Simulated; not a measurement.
# Al2O3: an energy map of one atom, part 2 of 2

The task, for Al2O3: map the energy of atom 5 (O) over a plane.

DFT r2SCAN, scalar-relativistic, plane waves, PAW. The steps go on from the part before.

## 12. p = 0.600, q = 0.600

input.yaml reads:

```yaml
crystal:
  lattice:
    - [1.500843248, 0.8665122532, 5.76671378]
    - [-1.500843248, 0.8665122532, 5.76671378]
    - [0.0, -1.7330245065, 5.76671378]
  atoms:
    - { symbol: Al, position: [0.80706128, 0.80706128, 0.80706128] }
    - { symbol: Al, position: [0.30673961, 0.30673961, 0.30673961] }
    - { symbol: O, position: [0.97182741, 0.97182741, 0.97182741] }
    - { symbol: O, position: [0.41787587, 0.41787587, 0.41787587] }
    - { symbol: O, position: [0.4511222896, 0.1684384921, 0.064969041] }
basis:
  ecutwfc: 500
kpoints:
  mp_grid: { grid: [12, 12, 12] }
hamiltonian:
  xc: r2scan
scf:
  occupations: { method: gaussian, width: 0.05 }
output:
  forces: true
  stress: true
  eigenvalues: true
```

Run with:

```sh
$ dft run input.yaml --threads 1 --pin off --max-ram 2560MiB --backend cpu --events-out ev --progress --plain --runs-dir out
```

The log of the run, shortened:

```text
Warning: RAYON_NUM_THREADS=1 ignored (pool sized by the plan → 1); use --threads N
[...]
Pseudopotentials: kind: paw
Pseudopotential: Al, paw, valence charge 3, recommended cutoff 500 eV (meta_gga), Al.paw
Pseudopotential: O, paw, valence charge 6, recommended cutoff 500 eV (meta_gga), O.paw
Functional definition: r2SCAN
[...]
Crystal: 5 atoms, lattice volume = 44.998 Å³
Basis set: ecut = 500 eV, 1167 PW (Γ), FFT grids on a1−a3, a2−a3, a3, exchange–correlation on 96×96×180 points (64 copies of the dense FFT grid, shifted against one another)
Bands: 17, of which v1, the nominal top of the filled ones, is band 12 counted from 1 (11 counted from 0)
Symmetry: 1 space group operations
Space group: P1 (ITA 1), of the structure as read, at distance tolerance 3.6e-5 Å
k-points: 868 of 1728 (time reversal used)
[...]
SCF converged after 8 iterations
Free energy (F): -2788.682041 eV
[...]
E sigma→0 (E₀):  -2788.682041 eV
Fermi energy:    10.409151 eV
[...]
--- Forces (eV/Å), atoms counted from 1 ---
  atom   1  Al    -0.34656502    -0.30250711     1.28650788
  atom   2  Al    -2.91336836    -2.75856300     9.38223019
  atom   3  O      5.02341445     2.33054119     8.03471551
  atom   4  O      0.03044751     0.17710083     3.20405084
  atom   5  O     -1.79386026     0.55345429   -21.90702690
[...]
--- Stress (GPa, compression-positive) ---
       28.452012      12.882829      11.528511
       12.882715      10.051697      -3.078017
       11.528559      -3.077972      72.165008
  P = ⅓ Tr σ = 36.8896 GPa (368.896 kbar)
--- Band table (eV; the first three rows and the last of 868) ---
  k-point 0: bands = ["-13.6826", "-12.1910", "-9.4841", "1.1791", "2.7772", "4.1916", "4.3944", "4.8289", "4.9909", "5.7906", "6.7731", "9.3958", "11.3345", "15.5143", "16.2820", "20.2478"]
[...]
```

Wall time 58 s (1 thread of Intel Xeon 6975P-C (Granite Rapids), shared host); peak memory 1.2 GiB.

## 13. Point p = -0.600, q = -0.300

input.yaml, as its differences from that of step 12:

```diff
@@ -10,3 +10,3 @@
     - { symbol: O, position: [0.41787587, 0.41787587, 0.41787587] }
-    - { symbol: O, position: [0.4511222896, 0.1684384921, 0.064969041] }
+    - { symbol: O, position: [-0.0467917708, 0.2358920267, 0.3393614778] }
 basis:
```

Run with:

```sh
$ dft run input.yaml --threads 1 --pin off --max-ram 2560MiB --backend cpu --events-out ev --progress --plain --runs-dir out
```

The log of the run, shortened:

```text
[...]
SCF converged after 8 iterations
Free energy (F): -2791.236538 eV
[...]
E sigma→0 (E₀):  -2791.236538 eV
Fermi energy:    10.296451 eV
[...]
--- Forces (eV/Å), atoms counted from 1 ---
  atom   1  Al     2.18700497    -8.05120916    -6.66616659
  atom   2  Al    -0.43263274    -0.43165426     1.61503929
  atom   3  O     -0.03548046    -0.36075789    -1.52294506
  atom   4  O     -3.02779168    -1.64102628    -4.62527865
  atom   5  O      1.30886435    10.48457855    11.19893871
[...]
--- Stress (GPa, compression-positive) ---
       21.236532      -9.435323      11.182268
       -9.435283      39.834431      21.617432
       11.182219      21.617599      30.618765
  P = ⅓ Tr σ = 30.5632 GPa (305.632 kbar)
--- Band table (eV; the first three rows and the last of 868) ---
  k-point 0: bands = ["-13.7682", "-12.4206", "-9.5352", "2.5791", "2.8167", "2.8830", "3.0156", "4.2317", "5.5782", "6.6308", "6.8828", "8.6563", "11.9367", "15.2725", "16.7190", "20.3144"]
[...]
```

It took 56 s on 1 thread of Intel Xeon 6975P-C (Granite Rapids), shared host; peak memory 1.2 GiB.

## 14. p = -0.600, q = 0.300

input.yaml, as its differences from that of step 13:

```diff
@@ -10,3 +10,3 @@
     - { symbol: O, position: [0.41787587, 0.41787587, 0.41787587] }
-    - { symbol: O, position: [-0.0467917708, 0.2358920267, 0.3393614778] }
+    - { symbol: O, position: [-0.0121099732, 0.2705738242, 0.3740432753] }
 basis:
```

Run with:

```sh
$ dft run input.yaml --threads 1 --pin off --max-ram 2560MiB --backend cpu --events-out ev --progress --plain --runs-dir out
```

The log of the run, shortened:

```text
[...]
SCF converged after 7 iterations
Free energy (F): -2793.090344 eV
[...]
E sigma→0 (E₀):  -2793.090344 eV
Fermi energy:    9.900864 eV
[...]
--- Forces (eV/Å), atoms counted from 1 ---
  atom   1  Al     0.40927340    -0.49505976     0.73948260
  atom   2  Al    -0.19973505    -0.14497488     0.48650590
  atom   3  O      0.04913923    -1.29734894     2.99845904
  atom   4  O     -0.62365171    -0.38493624     1.67347138
  atom   5  O      0.36498076     2.32231464    -5.89733600
[...]
--- Stress (GPa, compression-positive) ---
        2.636800      -1.940394       3.895072
       -1.940319       6.321153      -2.610950
        3.895088      -2.610977      19.053506
  P = ⅓ Tr σ = 9.3372 GPa (93.372 kbar)
--- Band table (eV; the first three rows and the last of 868) ---
  k-point 0: bands = ["-13.2333", "-11.5661", "-10.3285", "1.7859", "3.1930", "3.9211", "4.1621", "5.2370", "5.2819", "6.3465", "7.0013", "7.8583", "11.9147", "15.6134", "16.1713", "20.9429"]
[...]
```

Wall time 53 s (1 thread of Intel Xeon 6975P-C (Granite Rapids), shared host); peak memory 1.2 GiB.

## 15. p = -0.300, q = -0.600

input.yaml, as its differences from that of step 14:

```diff
@@ -10,3 +10,3 @@
     - { symbol: O, position: [0.41787587, 0.41787587, 0.41787587] }
-    - { symbol: O, position: [-0.0121099732, 0.2705738242, 0.3740432753] }
+    - { symbol: O, position: [0.0473401714, 0.1886820701, 0.2404167957] }
 basis:
```

Run with:

```sh
$ dft run input.yaml --threads 1 --pin off --max-ram 2560MiB --backend cpu --events-out ev --progress --plain --runs-dir out
```

The log of the run, shortened:

```text
[...]
SCF converged after 9 iterations
Free energy (F): -2790.413817 eV
[...]
E sigma→0 (E₀):  -2790.413817 eV
Fermi energy:    10.080303 eV
[...]
--- Forces (eV/Å), atoms counted from 1 ---
  atom   1  Al    -1.11365002    -5.44453080    -5.56155297
  atom   2  Al    -0.14237469    -0.16762287     3.30938552
  atom   3  O     -0.01480665    -0.07467000    -2.78044023
  atom   4  O     -2.47111230    -1.74086264    -6.20738860
  atom   5  O      3.74193234     7.42767520    11.23971438
[...]
--- Stress (GPa, compression-positive) ---
       36.194165      -5.030770      12.362020
       -5.030875      52.698892      12.690679
       12.361725      12.690854      14.979548
  P = ⅓ Tr σ = 34.6242 GPa (346.242 kbar)
--- Band table (eV; the first three rows and the last of 868) ---
  k-point 0: bands = ["-14.0875", "-12.7776", "-8.5328", "2.2245", "2.4317", "2.4528", "3.6454", "4.0372", "4.7831", "7.1699", "7.4345", "8.7642", "11.3497", "15.8756", "17.6077", "19.8136"]
[...]
```

It took 58 s on 1 thread of Intel Xeon 6975P-C (Granite Rapids), shared host; peak memory 1.2 GiB.

## 16. p = -0.300, q = 0.000

input.yaml, as its differences from that of step 15:

```diff
@@ -10,3 +10,3 @@
     - { symbol: O, position: [0.41787587, 0.41787587, 0.41787587] }
-    - { symbol: O, position: [0.0473401714, 0.1886820701, 0.2404167957] }
+    - { symbol: O, position: [0.082021969, 0.2233638677, 0.2750985933] }
 basis:
```

Run with:

```sh
$ dft run input.yaml --threads 1 --pin off --max-ram 2560MiB --backend cpu --events-out ev --progress --plain --runs-dir out
```

The log of the run, shortened:

```text
[...]
SCF converged after 8 iterations
Free energy (F): -2794.419128 eV
[...]
E sigma→0 (E₀):  -2794.419128 eV
Fermi energy:    10.000670 eV
[...]
--- Forces (eV/Å), atoms counted from 1 ---
  atom   1  Al    -0.12675166    -1.06562668    -0.79038065
  atom   2  Al    -0.28618099    -0.28606749    -0.02615317
  atom   3  O     -0.15850124    -0.34197825     0.11267434
  atom   4  O     -0.56528178    -0.42600360    -0.21719837
  atom   5  O      1.13671424     2.11968738     0.92092277
[...]
--- Stress (GPa, compression-positive) ---
        2.262028       0.043696       1.902994
        0.043704       3.893109       2.463758
        1.903006       2.463717       5.597141
  P = ⅓ Tr σ = 3.9174 GPa (39.174 kbar)
--- Band table (eV; the first three rows and the last of 868) ---
  k-point 0: bands = ["-13.3866", "-11.6263", "-10.4446", "2.3918", "2.9236", "3.4431", "3.4742", "5.4104", "5.5646", "6.0714", "6.8260", "7.5510", "12.4503", "15.8865", "16.1152", "20.8370"]
[...]
```

It took 56 s on 1 thread of Intel Xeon 6975P-C (Granite Rapids), shared host; peak memory 1.2 GiB.

## 17. p = -0.300, q = 0.600

input.yaml, as its differences from that of step 16:

```diff
@@ -10,3 +10,3 @@
     - { symbol: O, position: [0.41787587, 0.41787587, 0.41787587] }
-    - { symbol: O, position: [0.082021969, 0.2233638677, 0.2750985933] }
+    - { symbol: O, position: [0.1167037666, 0.2580456653, 0.3097803909] }
 basis:
```

Run with:

```sh
$ dft run input.yaml --threads 1 --pin off --max-ram 2560MiB --backend cpu --events-out ev --progress --plain --runs-dir out
```

The log of the run, shortened:

```text
Warning: RAYON_NUM_THREADS=1 ignored (pool sized by the plan → 1); use --threads N
[...]
[... 4 set-up lines as earlier in the session ...]
[...]
Crystal: 5 atoms, lattice volume = 44.998 Å³
Basis set: ecut = 500 eV, 1167 PW (Γ), FFT grids on a1−a3, a2−a3, a3, exchange–correlation on 96×96×180 points (64 copies of the dense FFT grid, shifted against one another)
Bands: 17, of which v1, the nominal top of the filled ones, is band 12 counted from 1 (11 counted from 0)
[... 2 set-up lines as earlier in the session ...]
k-points: 868 of 1728 (time reversal used)
[...]
SCF converged after 9 iterations
Free energy (F): -2788.460176 eV
[...]
E sigma→0 (E₀):  -2788.460176 eV
Fermi energy:    9.910843 eV
[...]
--- Forces (eV/Å), atoms counted from 1 ---
  atom   1  Al     0.24543959     0.28889031     2.22573313
  atom   2  Al     2.73648142     2.78679704    17.94243834
  atom   3  O     -0.56853982    -1.26219863     5.57584251
  atom   4  O     -0.10830288    -0.06576493     3.85928214
  atom   5  O     -2.30507653    -1.74772332   -29.60324397
[...]
--- Stress (GPa, compression-positive) ---
        8.659269      -2.126241      10.821843
       -2.126233      17.620061       6.864136
       10.821777       6.863968      94.921705
  P = ⅓ Tr σ = 40.4003 GPa (404.003 kbar)
--- Band table (eV; the first three rows and the last of 868) ---
  k-point 0: bands = ["-13.3954", "-12.1250", "-9.4827", "0.9646", "3.4951", "4.1586", "4.3921", "4.5414", "5.1192", "6.5600", "7.2081", "7.7538", "11.2929", "15.5791", "16.5552", "20.5304"]
[...]
```

Wall time 67 s (1 thread of Intel Xeon 6975P-C (Granite Rapids), shared host); peak memory 1.2 GiB.

## 18. The scan collected

Energy above the undisturbed cell in eV/cell; points alike by symmetry are filled in, and a dash was not computed:

```
 p \ q  -0.600  -0.300  0.000  0.300  0.600
-0.600   7.807   3.544  1.348  1.690  5.452
-0.300   4.367       –  0.361      –  6.320
 0.000   3.137       –  0.000      –  6.808
 0.300       –       –      –      –      –
 0.600  14.033       –  2.646      –  6.098
```

Pressure in GPa:

```
 p \ q  -0.600  -0.300  0.000  0.300  0.600
-0.600    59.2    30.6   11.7    9.3   32.1
-0.300    34.6       –    3.9      –   40.4
 0.000    25.2       –    0.7      –   44.3
 0.300       –       –      –      –      –
 0.600   103.0       –   23.9      –   36.9
```

Gap on the mesh in eV:

```csv
p \ q,-0.600,-0.300,0.000,0.300,0.600
-0.600,1.58,3.28,4.28,4.03,2.25
-0.300,2.54,–,4.90,–,2.76
0.000,2.92,–,5.09,–,3.05
0.300,–,–,–,–,–
0.600,1.96,–,4.26,–,1.85
```

## 19. What came out

What follows sums up all 2 parts.

| quantity | value |
| --- | --- |
| highest point | 14.033 eV/cell at (p, q) = (0.600, -0.600) |
| lowest point away from the origin | 0.361 eV/cell at (-0.300, 0.000) |

The undisturbed cell is the lowest computed point. The gap on the mesh runs from 1.58 to 5.09 eV over the map. Where forces pass 15 eV/Å atoms stand far too close, the PAW spheres overlap strongly and those numbers are rough.
